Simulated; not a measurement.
# GeH₄ (singlet): wB97M-V, B2PLYP, RKS PBE0, RPA-PBE over a scan of the scale of all distances, 6-31G, part 2 of 3

Gaussian basis; 6-31G, all electrons in the functionals, frozen cores in the correlation of double hybrids and RPA. The steps go on from the part before.

### 9 wB97M-V, 2.405

Input file in.yaml:

```yaml
crystal:
  periodic: [false, false, false]
  atoms:
    - {symbol: Ge, position_ang: [0.000000, 0.000000, 0.000000]}
    - {symbol: H, position_ang: [2.126799, 2.133713, 2.130943]}
    - {symbol: H, position_ang: [-2.135365, -2.126070, 2.130015]}
    - {symbol: H, position_ang: [-2.125600, 2.127254, -2.138584]}
    - {symbol: H, position_ang: [2.134166, -2.134897, -2.122374]}
basis:
  gaussian: {orbitals: 6-31G}
magnetization: {spin_polarized: true, initial_magnetization: 0}
hamiltonian: {xc: {name: wB97M-V}}
output: {forces: true, orbitals: {seedname: orbitals}}
```

The run is started by

```
$ dft run in.yaml --threads 1 --pin off --events-out ev --progress --plain --max-ram 2393MiB
```

The log of the run:

```text
Functional definition: wB97M-V
  name "wB97M-V"
  cite "Mardirossian & Head-Gordon, J. Chem. Phys. 144, 214110 (2016) doi:10.1063/1.4952647"
  cite "Becke, J. Chem. Phys. 107, 8554 (1997) doi:10.1063/1.475007"
  cite "Vydrov & Van Voorhis, J. Chem. Phys. 133, 244103 (2010) doi:10.1063/1.3521275"
  # Of w^i u^j: cxij and so on, Table III.
  parameter omega = 0.3/bohr
  parameter cx = 0.15
  parameter cx01 = 1.007
  parameter cx10 = 0.259
  parameter css00 = 0.443
  parameter css04 = -1.437
  parameter css10 = -4.535
  parameter css20 = -3.390
  parameter css43 = 4.278
  parameter cos00 = 1.000
  parameter cos10 = 1.358
  parameter cos20 = 2.924
  parameter cos21 = -8.812
  parameter cos60 = -1.390
  parameter cos61 = 9.142
  parameter b = 6.0
  parameter c = 0.01
  gx(w, u) = 1 - cx + cx01*u + cx10*w
  gss(w, u) = css00 + css04*u^4 + css10*w + css20*w^2 + css43*w^4*u^3
  gos(w, u) = cos00 + cos10*w + (cos20 + cos21*u)*w^2 + (cos60 + cos61*u)*w^6
  exchange = spin_sum(e_x_unif_sr(omega)*gx(b97_w, b97_u_x)) + cx*exact_x_sr(omega) + exact_x_lr(omega)
  correlation = spin_sum(e_c_pw_mod_same_spin*gss(b97_w, b97_u_same))
      + integral(e_c_pw_mod_opposite_spin*gos(b97_w_opposite, b97_u_opposite)) + vv10(b, c)
390 factors; integrals over basis functions are off by at most 5.2e-4 eV
114 factors; integrals over basis functions are off by at most 2.8e-5 eV
mean field evaluation 1: about -56546.6486 eV, gradient 1.3e1 eV
mean field evaluation 2: about -56519.8480 eV, gradient 5.1e1 eV
mean field evaluation 4: about -56550.8325 eV, gradient 2.7e0 eV
mean field evaluation 8: about -56550.9169 eV, gradient 2.7e-1 eV
mean field evaluation 16: about -56550.9181 eV, gradient 7.1e-4 eV
mean field evaluation 32: about -56556.0601 eV, gradient 5.4e0 eV
mean field evaluation 64: about -56557.0070 eV, gradient 3.7e-1 eV
mean field evaluation 96: about -56557.0048 eV, gradient 3.9e-6 eV
mean field evaluation 128: about -56550.9181 eV, gradient 5.7e-3 eV
mean field evaluation 160: about -56556.9766 eV, gradient 6.6e-1 eV
mean field evaluation 192: about -56556.5334 eV, gradient 6.5e-1 eV
mean field evaluation 224: about -56557.0048 eV, gradient 3.5e-4 eV
mean field -56557.00479020 eV, -2078.4315903252 hartree, gradient 1.8e-7 eV, S^2 2.883044; 14 other end points of the search recorded, 0 dependent functions left out
the calculation of the forces begins
reference -56557.00483510 eV, -2078.4315919753 hartree; 18, 18 occupied and 19, 19 virtual orbitals, 390 factors
WARN: the results are in doubt because the forces break the atoms' symmetry
Total energy: -56557.00483510 eV, -2078.4315919753 hartree
Atom 0 at     0.000000     0.000000     0.000000 Å, force    -0.062292     0.062313     0.061948 eV/Å
Atom 1 at     2.126799     2.133713     2.130943 Å, force    -0.063701    -0.070038    -0.069933 eV/Å
Atom 2 at    -2.135365    -2.126070     2.130015 Å, force     0.070088     0.063677    -0.069904 eV/Å
Atom 3 at    -2.125600     2.127254    -2.138584 Å, force     0.069782    -0.069835     0.064088 eV/Å
Atom 4 at     2.134166    -2.134897    -2.122374 Å, force    -0.013877     0.013882     0.013800 eV/Å
Dipole moment:     0.027501    -0.027511    -0.027350 e Å
In doubt: the forces break the atoms' symmetry
```

Run time: 73 s. Hardware: 1 thread of Arm Neoverse V1, shared host.

From the report: ⟨S²⟩ of the determinant 2.883 (pure singlet: 0.00). The determinant is far from a pure spin state, so its energy mixes those of several spin states (harmless only where they are near-degenerate, as at dissociation). Mind the lines of doubt at the end of the log.

From 1.000: +1191.1 kJ/mol.

### 10 B2PLYP, 0.892

Input file in.yaml:

```yaml
crystal:
  periodic: [false, false, false]
  atoms:
    - {symbol: Ge, position_ang: [0.000000, 0.000000, 0.000000]}
    - {symbol: H, position_ang: [0.788817, 0.791381, 0.790354]}
    - {symbol: H, position_ang: [-0.791994, -0.788547, 0.790010]}
    - {symbol: H, position_ang: [-0.788372, 0.788986, -0.793188]}
    - {symbol: H, position_ang: [0.791549, -0.791820, -0.787176]}
basis:
  gaussian: {orbitals: 6-31G}
hamiltonian: {xc: {name: B2PLYP}}
correlation: {electrons: outside_noble_gas}
```

Same command.

The log of the run, cut to the lines that bear on the results:

```text
Functional definition: B2PLYP
  name "B2PLYP"
  cite "Grimme, J. Chem. Phys. 124, 034108 (2006) doi:10.1063/1.2148954"
  cite "Becke, Phys. Rev. A 38, 3098 (1988) doi:10.1103/PhysRevA.38.3098"
  cite "Lee, Yang & Parr, Phys. Rev. B 37, 785 (1988) doi:10.1103/PhysRevB.37.785"
[...]
378 factors; integrals over basis functions are off by at most 6.5e-4 eV
[...]
mean field -56559.18544805 eV, -2078.5117280230 hartree, gradient 5.5e-6 eV, S^2 0.000000; 0 other end points of the search recorded, 0 dependent functions left out
14 core orbitals not correlated: weight in the atoms' cores, before any rotation towards them, 0.995 or more for the frozen orbitals, at most 0.002 for the correlated occupied ones
reference -56559.18556721 eV, -2078.5117324022 hartree; 4, 4 occupied and 19, 19 virtual orbitals, 378 factors
second order -1.96306240 eV of doubles, -0.00000000 eV of singles
Total energy: -56559.71559406 eV, -2078.5312105296 hartree
```

Run time: 0.96 s. Hardware: 1 thread of Arm Neoverse V1, shared host.

### 11 B2PLYP, 1.000

Input file in.yaml:

```yaml
crystal:
  periodic: [false, false, false]
  atoms:
    - {symbol: Ge, position_ang: [0.000000, 0.000000, 0.000000]}
    - {symbol: H, position_ang: [0.884324, 0.887199, 0.886047]}
    - {symbol: H, position_ang: [-0.887886, -0.884021, 0.885661]}
    - {symbol: H, position_ang: [-0.883825, 0.884513, -0.889224]}
    - {symbol: H, position_ang: [0.887387, -0.887691, -0.882484]}
basis:
  gaussian: {orbitals: 6-31G}
hamiltonian: {xc: {name: B2PLYP}}
correlation: {electrons: outside_noble_gas}
```

The command is unchanged.

The log of the run, cut to the lines that bear on the results:

```text
Functional definition: B2PLYP
  name "B2PLYP"
  cite "Grimme, J. Chem. Phys. 124, 034108 (2006) doi:10.1063/1.2148954"
  cite "Becke, Phys. Rev. A 38, 3098 (1988) doi:10.1103/PhysRevA.38.3098"
  cite "Lee, Yang & Parr, Phys. Rev. B 37, 785 (1988) doi:10.1103/PhysRevB.37.785"
[...]
378 factors; integrals over basis functions are off by at most 4.6e-4 eV
[...]
mean field -56560.39177491 eV, -2078.5560597176 hartree, gradient 7.4e-6 eV, S^2 0.000000; 0 other end points of the search recorded, 0 dependent functions left out
14 core orbitals not correlated: weight in the atoms' cores, before any rotation towards them, 0.997 or more for the frozen orbitals, at most 0.001 for the correlated occupied ones
reference -56560.39189679 eV, -2078.5560641963 hartree; 4, 4 occupied and 19, 19 virtual orbitals, 378 factors
second order -2.13708527 eV of doubles, -0.00000000 eV of singles
Total energy: -56560.96890981 eV, -2078.5772690337 hartree
```

Wall time 0.96 s (1 thread of Arm Neoverse V1, shared host).

### 12 B2PLYP, 1.108

Input file in.yaml:

```yaml
crystal:
  periodic: [false, false, false]
  atoms:
    - {symbol: Ge, position_ang: [0.000000, 0.000000, 0.000000]}
    - {symbol: H, position_ang: [0.979831, 0.983016, 0.981740]}
    - {symbol: H, position_ang: [-0.983777, -0.979495, 0.981313]}
    - {symbol: H, position_ang: [-0.979278, 0.980040, -0.985260]}
    - {symbol: H, position_ang: [0.983225, -0.983562, -0.977792]}
basis:
  gaussian: {orbitals: 6-31G}
hamiltonian: {xc: {name: B2PLYP}}
correlation: {electrons: outside_noble_gas}
```

Same command.

The log of the run, cut to the lines that bear on the results:

```text
Functional definition: B2PLYP
  name "B2PLYP"
  cite "Grimme, J. Chem. Phys. 124, 034108 (2006) doi:10.1063/1.2148954"
  cite "Becke, Phys. Rev. A 38, 3098 (1988) doi:10.1103/PhysRevA.38.3098"
  cite "Lee, Yang & Parr, Phys. Rev. B 37, 785 (1988) doi:10.1103/PhysRevB.37.785"
[...]
378 factors; integrals over basis functions are off by at most 3.4e-4 eV
[...]
mean field -56559.65202995 eV, -2078.5288745915 hartree, gradient 9.1e-7 eV, S^2 0.000000; 0 other end points of the search recorded, 0 dependent functions left out
14 core orbitals not correlated: weight in the atoms' cores, before any rotation towards them, 0.998 or more for the frozen orbitals, at most 0.001 for the correlated occupied ones
reference -56559.65215547 eV, -2078.5288792043 hartree; 4, 4 occupied and 19, 19 virtual orbitals, 378 factors
second order -2.40497978 eV of doubles, -0.00000000 eV of singles
Total energy: -56560.30150001 eV, -2078.5527421761 hartree
```

Run time: 0.99 s. Hardware: 1 thread of Arm Neoverse V1, shared host.

From 1.000: +64.4 kJ/mol.

### 13 B2PLYP, 1.304

Input file in.yaml:

```yaml
crystal:
  periodic: [false, false, false]
  atoms:
    - {symbol: Ge, position_ang: [0.000000, 0.000000, 0.000000]}
    - {symbol: H, position_ang: [1.153158, 1.156907, 1.155405]}
    - {symbol: H, position_ang: [-1.157803, -1.152763, 1.154902]}
    - {symbol: H, position_ang: [-1.152508, 1.153405, -1.159548]}
    - {symbol: H, position_ang: [1.157153, -1.157549, -1.150759]}
basis:
  gaussian: {orbitals: 6-31G}
hamiltonian: {xc: {name: B2PLYP}}
correlation: {electrons: outside_noble_gas}
```

Launched as before.

The log of the run, cut to the lines that bear on the results:

```text
Functional definition: B2PLYP
  name "B2PLYP"
  cite "Grimme, J. Chem. Phys. 124, 034108 (2006) doi:10.1063/1.2148954"
  cite "Becke, Phys. Rev. A 38, 3098 (1988) doi:10.1103/PhysRevA.38.3098"
  cite "Lee, Yang & Parr, Phys. Rev. B 37, 785 (1988) doi:10.1103/PhysRevB.37.785"
[...]
378 factors; integrals over basis functions are off by at most 3.9e-4 eV
[...]
mean field -56556.36146427 eV, -2078.4079485332 hartree, gradient 2.1e-6 eV, S^2 0.000000; 0 other end points of the search recorded, 0 dependent functions left out
14 core orbitals not correlated: weight in the atoms' cores, before any rotation towards them, 0.999 or more for the frozen orbitals, at most 0.000 for the correlated occupied ones
reference -56556.36159670 eV, -2078.4079534000 hartree; 4, 4 occupied and 19, 19 virtual orbitals, 378 factors
second order -3.12495238 eV of doubles, -0.00000000 eV of singles
Total energy: -56557.20533384 eV, -2078.4389601681 hartree
```

Run time: 0.9 s. Hardware: 1 thread of Arm Neoverse V1, shared host.

From 1.000: +363.1 kJ/mol.

### 14 B2PLYP, 1.471

Input file in.yaml:

```yaml
crystal:
  periodic: [false, false, false]
  atoms:
    - {symbol: Ge, position_ang: [0.000000, 0.000000, 0.000000]}
    - {symbol: H, position_ang: [1.300840, 1.305069, 1.303375]}
    - {symbol: H, position_ang: [-1.306080, -1.300395, 1.302808]}
    - {symbol: H, position_ang: [-1.300107, 1.301119, -1.308049]}
    - {symbol: H, position_ang: [1.305347, -1.305793, -1.298134]}
basis:
  gaussian: {orbitals: 6-31G}
magnetization: {spin_polarized: true, initial_magnetization: 0}
hamiltonian: {xc: {name: B2PLYP}}
correlation: {electrons: outside_noble_gas}
```

Launched as before.

The log of the run, cut to the lines that bear on the results:

```text
Functional definition: B2PLYP
  name "B2PLYP"
  cite "Grimme, J. Chem. Phys. 124, 034108 (2006) doi:10.1063/1.2148954"
  cite "Becke, Phys. Rev. A 38, 3098 (1988) doi:10.1103/PhysRevA.38.3098"
  cite "Lee, Yang & Parr, Phys. Rev. B 37, 785 (1988) doi:10.1103/PhysRevB.37.785"
[...]
386 factors; integrals over basis functions are off by at most 3.5e-4 eV
[...]
mean field -56553.25923982 eV, -2078.2939438877 hartree, gradient 2.2e-6 eV, S^2 0.504113; 6 other end points of the search recorded, 0 dependent functions left out
14 core orbitals not correlated: weight in the atoms' cores, before any rotation towards them, 1.000 or more for the frozen orbitals, at most 0.000 for the correlated occupied ones
reference -56553.25937766 eV, -2078.2939489530 hartree; 4, 4 occupied and 19, 19 virtual orbitals, 386 factors
second order -3.11850784 eV of doubles, -0.00000000 eV of singles
Total energy: -56554.10137478 eV, -2078.3248917763 hartree
```

Run time: 4.9 s. Hardware: 1 thread of Arm Neoverse V1, shared host.

From the report: ⟨S²⟩ of the determinant 0.504 (pure singlet: 0.00). The determinant is far from a pure spin state, so its energy mixes those of several spin states (harmless only where they are near-degenerate, as at dissociation).

From 1.000: +662.6 kJ/mol.

### 15 B2PLYP, 1.750

Input file in.yaml:

```yaml
crystal:
  periodic: [false, false, false]
  atoms:
    - {symbol: Ge, position_ang: [0.000000, 0.000000, 0.000000]}
    - {symbol: H, position_ang: [1.547567, 1.552598, 1.550582]}
    - {symbol: H, position_ang: [-1.553800, -1.547036, 1.549907]}
    - {symbol: H, position_ang: [-1.546694, 1.547898, -1.556142]}
    - {symbol: H, position_ang: [1.552928, -1.553459, -1.544347]}
basis:
  gaussian: {orbitals: 6-31G}
magnetization: {spin_polarized: true, initial_magnetization: 0}
hamiltonian: {xc: {name: B2PLYP}}
correlation: {electrons: outside_noble_gas}
```

Launched as before.

The log of the run, cut to the lines that bear on the results:

```text
Functional definition: B2PLYP
  name "B2PLYP"
  cite "Grimme, J. Chem. Phys. 124, 034108 (2006) doi:10.1063/1.2148954"
  cite "Becke, Phys. Rev. A 38, 3098 (1988) doi:10.1103/PhysRevA.38.3098"
  cite "Lee, Yang & Parr, Phys. Rev. B 37, 785 (1988) doi:10.1103/PhysRevB.37.785"
[...]
394 factors; integrals over basis functions are off by at most 4.1e-4 eV
[...]
mean field -56550.59821945 eV, -2078.1961531927 hartree, gradient 2.5e-6 eV, S^2 1.973330; 11 other end points of the search recorded, 0 dependent functions left out
14 core orbitals not correlated: weight in the atoms' cores, before any rotation towards them, 1.000 or more for the frozen orbitals, at most 0.000 for the correlated occupied ones
reference -56550.59838149 eV, -2078.1961591473 hartree; 4, 4 occupied and 19, 19 virtual orbitals, 394 factors
second order -1.33283740 eV of doubles, -0.00000000 eV of singles
Total energy: -56550.95824758 eV, -2078.2093839825 hartree
```

It took 6.5 s on 1 thread of Arm Neoverse V1, shared host.

From the report: ⟨S²⟩ of the determinant 1.973 (pure singlet: 0.00). The determinant is far from a pure spin state, so its energy mixes those of several spin states (harmless only where they are near-degenerate, as at dissociation).

From 1.000: +965.9 kJ/mol.

### 16 B2PLYP, 2.008

Input file in.yaml:

```yaml
crystal:
  periodic: [false, false, false]
  atoms:
    - {symbol: Ge, position_ang: [0.000000, 0.000000, 0.000000]}
    - {symbol: H, position_ang: [1.775722, 1.781495, 1.779182]}
    - {symbol: H, position_ang: [-1.782875, -1.775114, 1.778408]}
    - {symbol: H, position_ang: [-1.774721, 1.776102, -1.785562]}
    - {symbol: H, position_ang: [1.781874, -1.782483, -1.772028]}
basis:
  gaussian: {orbitals: 6-31G}
magnetization: {spin_polarized: true, initial_magnetization: 0}
hamiltonian: {xc: {name: B2PLYP}}
correlation: {electrons: outside_noble_gas}
```

Same command.

The log of the run, cut to the lines that bear on the results:

```text
Functional definition: B2PLYP
  name "B2PLYP"
  cite "Grimme, J. Chem. Phys. 124, 034108 (2006) doi:10.1063/1.2148954"
  cite "Becke, Phys. Rev. A 38, 3098 (1988) doi:10.1103/PhysRevA.38.3098"
  cite "Lee, Yang & Parr, Phys. Rev. B 37, 785 (1988) doi:10.1103/PhysRevB.37.785"
[...]
394 factors; integrals over basis functions are off by at most 4.5e-4 eV
[...]
mean field -56549.71695694 eV, -2078.1637673928 hartree, gradient 2.4e-6 eV, S^2 2.534719; 12 other end points of the search recorded, 0 dependent functions left out
14 core orbitals not correlated: weight in the atoms' cores, before any rotation towards them, 1.000 or more for the frozen orbitals, at most 0.000 for the correlated occupied ones
reference -56549.71713512 eV, -2078.1637739409 hartree; 4, 4 occupied and 19, 19 virtual orbitals, 394 factors
second order -0.85148919 eV of doubles, -0.00000000 eV of singles
Total energy: -56549.94703721 eV, -2078.1722226866 hartree
```

Wall time 7.5 s (1 thread of Arm Neoverse V1, shared host).

From the report: ⟨S²⟩ of the determinant 2.535 (pure singlet: 0.00). The determinant is far from a pure spin state, so its energy mixes those of several spin states (harmless only where they are near-degenerate, as at dissociation).

From 1.000: +1063.4 kJ/mol.

### 17 B2PLYP, 2.405

Input file in.yaml:

```yaml
crystal:
  periodic: [false, false, false]
  atoms:
    - {symbol: Ge, position_ang: [0.000000, 0.000000, 0.000000]}
    - {symbol: H, position_ang: [2.126799, 2.133713, 2.130943]}
    - {symbol: H, position_ang: [-2.135365, -2.126070, 2.130015]}
    - {symbol: H, position_ang: [-2.125600, 2.127254, -2.138584]}
    - {symbol: H, position_ang: [2.134166, -2.134897, -2.122374]}
basis:
  gaussian: {orbitals: 6-31G}
magnetization: {spin_polarized: true, initial_magnetization: 0}
hamiltonian: {xc: {name: B2PLYP}}
correlation: {electrons: outside_noble_gas}
```

Same command.

The log of the run, cut to the lines that bear on the results:

```text
Functional definition: B2PLYP
  name "B2PLYP"
  cite "Grimme, J. Chem. Phys. 124, 034108 (2006) doi:10.1063/1.2148954"
  cite "Becke, Phys. Rev. A 38, 3098 (1988) doi:10.1103/PhysRevA.38.3098"
  cite "Lee, Yang & Parr, Phys. Rev. B 37, 785 (1988) doi:10.1103/PhysRevB.37.785"
[...]
390 factors; integrals over basis functions are off by at most 5.2e-4 eV
[...]
mean field -56549.22820762 eV, -2078.1458061865 hartree, gradient 3.2e-6 eV, S^2 2.883951; 15 other end points of the search recorded, 0 dependent functions left out
14 core orbitals not correlated: weight in the atoms' cores, before any rotation towards them, 1.000 or more for the frozen orbitals, at most 0.000 for the correlated occupied ones
reference -56549.22842883 eV, -2078.1458143156 hartree; 4, 4 occupied and 19, 19 virtual orbitals, 390 factors
second order -0.63285515 eV of doubles, -0.00000000 eV of singles
Total energy: -56549.39929972 eV, -2078.1520937050 hartree
```

Run time: 10 s. Hardware: 1 thread of Arm Neoverse V1, shared host.

From the report: ⟨S²⟩ of the determinant 2.884 (pure singlet: 0.00). The determinant is far from a pure spin state, so its energy mixes those of several spin states (harmless only where they are near-degenerate, as at dissociation).

From 1.000: +1116.3 kJ/mol.

### 18 RKS PBE0, 1.471

Input file in.yaml:

```yaml
crystal:
  periodic: [false, false, false]
  atoms:
    - {symbol: Ge, position_ang: [0.000000, 0.000000, 0.000000]}
    - {symbol: H, position_ang: [1.300840, 1.305069, 1.303375]}
    - {symbol: H, position_ang: [-1.306080, -1.300395, 1.302808]}
    - {symbol: H, position_ang: [-1.300107, 1.301119, -1.308049]}
    - {symbol: H, position_ang: [1.305347, -1.305793, -1.298134]}
basis:
  gaussian: {orbitals: 6-31G}
hamiltonian: {xc: {name: PBE0}}
```

Same command.

The log of the run, cut to the lines that bear on the results:

```text
Functional definition: PBE0
  name "PBE0"
  cite "Adamo & Barone, J. Chem. Phys. 110, 6158 (1999) doi:10.1063/1.478522"
  cite "Perdew, Burke & Ernzerhof, Phys. Rev. Lett. 77, 3865 (1996) doi:10.1103/PhysRevLett.77.3865"
  parent pbe
[...]
386 factors; integrals over basis functions are off by at most 3.5e-4 eV
[...]
mean field -56558.97577485 eV, -2078.5040226752 hartree, gradient 4.8e-5 eV, S^2 0.000000; 0 other end points of the search recorded, 0 dependent functions left out
reference -56558.97580021 eV, -2078.5040236072 hartree; 18, 18 occupied and 19, 19 virtual orbitals, 386 factors
Total energy: -56558.97580021 eV, -2078.5040236072 hartree
```

It took 0.75 s on 1 thread of Arm Neoverse V1, shared host.

### 19 RKS PBE0, 1.750

Input file in.yaml:

```yaml
crystal:
  periodic: [false, false, false]
  atoms:
    - {symbol: Ge, position_ang: [0.000000, 0.000000, 0.000000]}
    - {symbol: H, position_ang: [1.547567, 1.552598, 1.550582]}
    - {symbol: H, position_ang: [-1.553800, -1.547036, 1.549907]}
    - {symbol: H, position_ang: [-1.546694, 1.547898, -1.556142]}
    - {symbol: H, position_ang: [1.552928, -1.553459, -1.544347]}
basis:
  gaussian: {orbitals: 6-31G}
hamiltonian: {xc: {name: PBE0}}
```

The command is unchanged.

The log of the run, cut to the lines that bear on the results:

```text
Functional definition: PBE0
  name "PBE0"
  cite "Adamo & Barone, J. Chem. Phys. 110, 6158 (1999) doi:10.1063/1.478522"
  cite "Perdew, Burke & Ernzerhof, Phys. Rev. Lett. 77, 3865 (1996) doi:10.1103/PhysRevLett.77.3865"
  parent pbe
[...]
394 factors; integrals over basis functions are off by at most 4.1e-4 eV
[...]
mean field -56554.79779123 eV, -2078.3504846088 hartree, gradient 1.7e-5 eV, S^2 0.000000; 0 other end points of the search recorded, 0 dependent functions left out
reference -56554.79781870 eV, -2078.3504856183 hartree; 18, 18 occupied and 19, 19 virtual orbitals, 394 factors
Total energy: -56554.79781870 eV, -2078.3504856183 hartree
```

Run time: 0.72 s. Hardware: 1 thread of Arm Neoverse V1, shared host.

### 20 RKS PBE0, 2.008

Input file in.yaml:

```yaml
crystal:
  periodic: [false, false, false]
  atoms:
    - {symbol: Ge, position_ang: [0.000000, 0.000000, 0.000000]}
    - {symbol: H, position_ang: [1.775722, 1.781495, 1.779182]}
    - {symbol: H, position_ang: [-1.782875, -1.775114, 1.778408]}
    - {symbol: H, position_ang: [-1.774721, 1.776102, -1.785562]}
    - {symbol: H, position_ang: [1.781874, -1.782483, -1.772028]}
basis:
  gaussian: {orbitals: 6-31G}
hamiltonian: {xc: {name: PBE0}}
```

Launched as before.

The log of the run, cut to the lines that bear on the results:

```text
Functional definition: PBE0
  name "PBE0"
  cite "Adamo & Barone, J. Chem. Phys. 110, 6158 (1999) doi:10.1063/1.478522"
  cite "Perdew, Burke & Ernzerhof, Phys. Rev. Lett. 77, 3865 (1996) doi:10.1103/PhysRevLett.77.3865"
  parent pbe
[...]
394 factors; integrals over basis functions are off by at most 4.5e-4 eV
[...]
mean field -56552.04186592 eV, -2078.2492062219 hartree, gradient 2.4e-5 eV, S^2 0.000000; 0 other end points of the search recorded, 0 dependent functions left out
reference -56552.04189414 eV, -2078.2492072587 hartree; 18, 18 occupied and 19, 19 virtual orbitals, 394 factors
Total energy: -56552.04189414 eV, -2078.2492072587 hartree
```

It took 0.75 s on 1 thread of Arm Neoverse V1, shared host.

(Continued in part 3 of 3.)
